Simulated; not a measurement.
Molecular dynamics of H23O8F8, charge -1

Input file:

```yaml
accuracy: low
crystal:
  lattice:
    - [-6.2721, -4.21372, 0.0]
    - [6.2721, -4.21372, 0.0]
    - [0.0, 0.0, 6.25695]
  atoms:
    - { symbol: H, position: [0.0517485, 0.46015037, 0.22109236] }
    - { symbol: H, position: [0.2295183, 0.28400616, 0.7338686] }
    - { symbol: H, position: [0.03690452, 0.93625869, 0.2585041] }
    - { symbol: H, position: [0.65282893, 0.37444692, 0.70283878] }
    - { symbol: H, position: [0.89531339, 0.53563975, 0.72952604] }
    - { symbol: H, position: [0.80177617, 0.69727866, 0.24394568] }
    - { symbol: H, position: [1.01294728, 0.08363249, 0.7168873] }
    - { symbol: H, position: [0.25797202, 0.64687831, 0.19639328] }
    - { symbol: H, position: [0.21981827, 0.50241517, 0.00722566] }
    - { symbol: H, position: [0.09893329, 0.23877129, 0.50766488] }
    - { symbol: H, position: [0.98662983, 0.76094632, 0.45394898] }
    - { symbol: H, position: [0.7644501, 0.45433114, 0.94743514] }
    - { symbol: O, position: [0.15154477, 0.55250884, 0.12328521] }
    - { symbol: O, position: [0.13581203, 0.1747761, 0.63312041] }
    - { symbol: O, position: [0.92048175, 0.81029919, 0.33666497] }
    - { symbol: O, position: [0.78428617, 0.41913421, 0.80231848] }
    - { symbol: F, position: [0.93990638, 0.30418377, 0.32602481] }
    - { symbol: F, position: [0.33707288, 0.4620623, 0.84873455] }
    - { symbol: F, position: [0.701934, 0.58641972, 0.10604322] }
    - { symbol: F, position: [0.0445896, 0.65390132, 0.63990878] }
    - { symbol: H, position: [0.6052853, 0.99379813, 0.23901187] }
    - { symbol: H, position: [0.69305248, 0.78514772, 0.66570447] }
    - { symbol: H, position: [0.54353364, 0.47716791, 0.20842321] }
    - { symbol: H, position: [0.26473829, 0.77750698, 0.78084097] }
    - { symbol: H, position: [0.31021078, -0.12094857, 0.98513398] }
    - { symbol: H, position: [0.32222507, 0.26756059, 0.20665111] }
    - { symbol: H, position: [0.50025464, 0.63033023, 0.70961184] }
    - { symbol: H, position: [0.83398896, 0.16987341, 0.20804019] }
    - { symbol: H, position: [0.76088705, -0.00503223, -0.01089342] }
    - { symbol: H, position: [0.52520874, 0.75081376, 0.45418053] }
    - { symbol: H, position: [0.44297955, 0.33217968, 0.43868007] }
    - { symbol: O, position: [0.72099428, 0.06008818, 0.13108581] }
    - { symbol: O, position: [0.58060593, 0.6903393, 0.58802877] }
    - { symbol: O, position: [0.40759423, 0.39242291, 0.28193503] }
    - { symbol: O, position: [0.36830959, 0.87958753, 0.84986747] }
    - { symbol: F, position: [0.42706055, 0.83723383, 0.34457811] }
    - { symbol: F, position: [0.83275911, 0.94480809, 0.80582428] }
    - { symbol: F, position: [0.16447202, 0.09735634, 0.14543958] }
    - { symbol: F, position: [0.51483736, 0.28143608, 0.58832436] }
total_charge: -1
basis:
  ecutwfc: 420.0
kpoints:
  mp_grid: { grid: [1, 1, 2] }
hamiltonian:
  xc: pbesol
scf:
  occupations: { method: fermi_dirac, width: 0.05 }
  lower_state_search: "off"
md:
  timestep: 0.5
  n_steps: 400
  ensemble: nve
  temperature: 800.0
  initial_velocities: maxwell_boltzmann
  seed: 221093
```

Run as:

```bash
$ dft run input.yaml --threads 1 --pin off --max-ram 3072MiB --backend cpu --events-out ev --progress --plain --runs-dir out
```

It goes on from the last frame of an earlier run, with new velocities.

Output, in part (step lines):

```
md step     0: t =     0.00 fs  T =   800.0 K  F+E_penalty+E_count = -11257.16518592 eV  E_kin = 3.929504 eV  conserved = -11253.23568195 eV  (10 SCF iters)
md step     1: t =     0.50 fs  T =   782.6 K  F+E_penalty+E_count = -11257.07789537 eV  E_kin = 3.844110 eV  conserved = -11253.23378531 eV  (8 SCF iters)
md step     2: t =     1.00 fs  T =   758.3 K  F+E_penalty+E_count = -11256.95464472 eV  E_kin = 3.724454 eV  conserved = -11253.23019041 eV  (8 SCF iters)
md step     3: t =     1.50 fs  T =   737.8 K  F+E_penalty+E_count = -11256.85133110 eV  E_kin = 3.623901 eV  conserved = -11253.22742975 eV  (8 SCF iters)
md step     4: t =     2.00 fs  T =   729.2 K  F+E_penalty+E_count = -11256.80958151 eV  E_kin = 3.581834 eV  conserved = -11253.22774710 eV  (8 SCF iters)
md step     5: t =     2.50 fs  T =   731.8 K  F+E_penalty+E_count = -11256.82491344 eV  E_kin = 3.594358 eV  conserved = -11253.23055559 eV  (5 SCF iters)
md step     6: t =     3.00 fs  T =   737.2 K  F+E_penalty+E_count = -11256.85449267 eV  E_kin = 3.621149 eV  conserved = -11253.23334355 eV  (5 SCF iters)
md step     7: t =     3.50 fs  T =   736.7 K  F+E_penalty+E_count = -11256.85289016 eV  E_kin = 3.618463 eV  conserved = -11253.23442758 eV  (4 SCF iters)
[... lines left out ...]
```

The steps, from the saved trajectory:

```
time (fs)  T (K)  potential energy less start (eV)  conserved less start (meV/atom)
      0.0    800                             0.000                             0.00
      6.5    590                             1.040                             0.17
     13.0    737                             0.311                             0.03
     19.5    722                             0.388                             0.09
     26.0    650                             0.742                             0.16
     32.5    598                             0.999                             0.12
     39.0    576                             1.104                             0.14
     45.5    639                             0.794                             0.06
     52.0    570                             1.135                             0.09
     58.5    560                             1.185                             0.18
     65.0    733                             0.329                             0.04
     71.5    540                             1.285                             0.15
     78.0    662                             0.684                             0.14
     84.5    602                             0.977                             0.16
     91.0    618                             0.901                             0.21
     97.5    612                             0.930                             0.11
    104.0    615                             0.914                             0.08
    110.5    569                             1.144                             0.19
    117.0    607                             0.954                             0.14
    123.5    629                             0.840                             0.05
    130.0    673                             0.625                             0.05
    136.5    586                             1.059                             0.14
    143.0    616                             0.909                             0.11
    149.5    644                             0.772                             0.11
    156.0    646                             0.765                             0.21
    162.5    596                             1.005                             0.11
    169.0    609                             0.940                             0.03
    175.5    508                             1.440                             0.14
    182.0    706                             0.461                             0.01
    188.5    547                             1.248                             0.14
    195.0    551                             1.227                             0.16
```

The run went to its last step. The conserved energy stayed within 0.27 meV per atom of its start (net change 0.045 meV per atom), so the integration is sound. A run of 0.2 ps of so small a system gives no equilibrium averages. Limits of this set-up: coarse k mesh, low accuracy level, charged cell in a uniform background, uncorrected.

Mean squared displacements from the first frame to the last, about the centre of mass: H 0.75 Å², O 0.61 Å², F 0.73 Å².

Last frame:

```xyz
39
Lattice="-6.2721 -4.2137 0.0000 6.2721 -4.2137 0.0000 0.0000 0.0000 6.2569" Properties=species:S:1:pos:R:3
H 2.328 -1.925 1.310
H 0.706 -2.019 4.903
H 6.047 -4.437 1.234
H -2.877 -4.528 4.289
H -2.179 -6.351 4.179
H -0.126 -6.908 1.136
H -5.513 -4.353 4.373
H 3.581 -3.394 1.691
H 3.075 -3.530 0.186
H 1.441 -0.937 3.131
H -0.579 -7.596 2.500
H -1.900 -5.485 5.614
O 3.046 -2.967 0.982
O 0.851 -1.014 3.939
O 0.059 -7.735 1.665
O -2.476 -5.591 4.891
F -4.338 -5.180 1.366
F 0.732 -2.979 5.434
F -0.144 -5.503 0.893
F 4.597 -3.071 3.311
H 2.501 -5.856 1.774
H 0.717 -6.308 5.120
H -0.552 -4.545 1.344
H 3.448 -4.726 4.561
H -1.778 -0.922 5.777
H -1.187 -2.640 1.418
H 0.329 -4.351 4.747
H -3.580 -3.751 1.117
H -3.922 -2.595 0.064
H 1.011 -5.263 3.510
H -1.783 -4.018 2.425
O -3.343 -2.832 0.799
O 0.504 -5.331 4.351
O -1.079 -3.550 1.908
O 3.648 -4.777 5.472
F 2.198 -5.024 2.383
F 0.564 -7.436 5.417
F -0.983 -1.556 0.775
F -3.056 -3.596 3.748
```

Run time: 14 min on 1 thread of Intel(R) Xeon(R) Platinum 8488C (Sapphire Rapids), with other jobs on the host, peak memory 0.62 GiB.
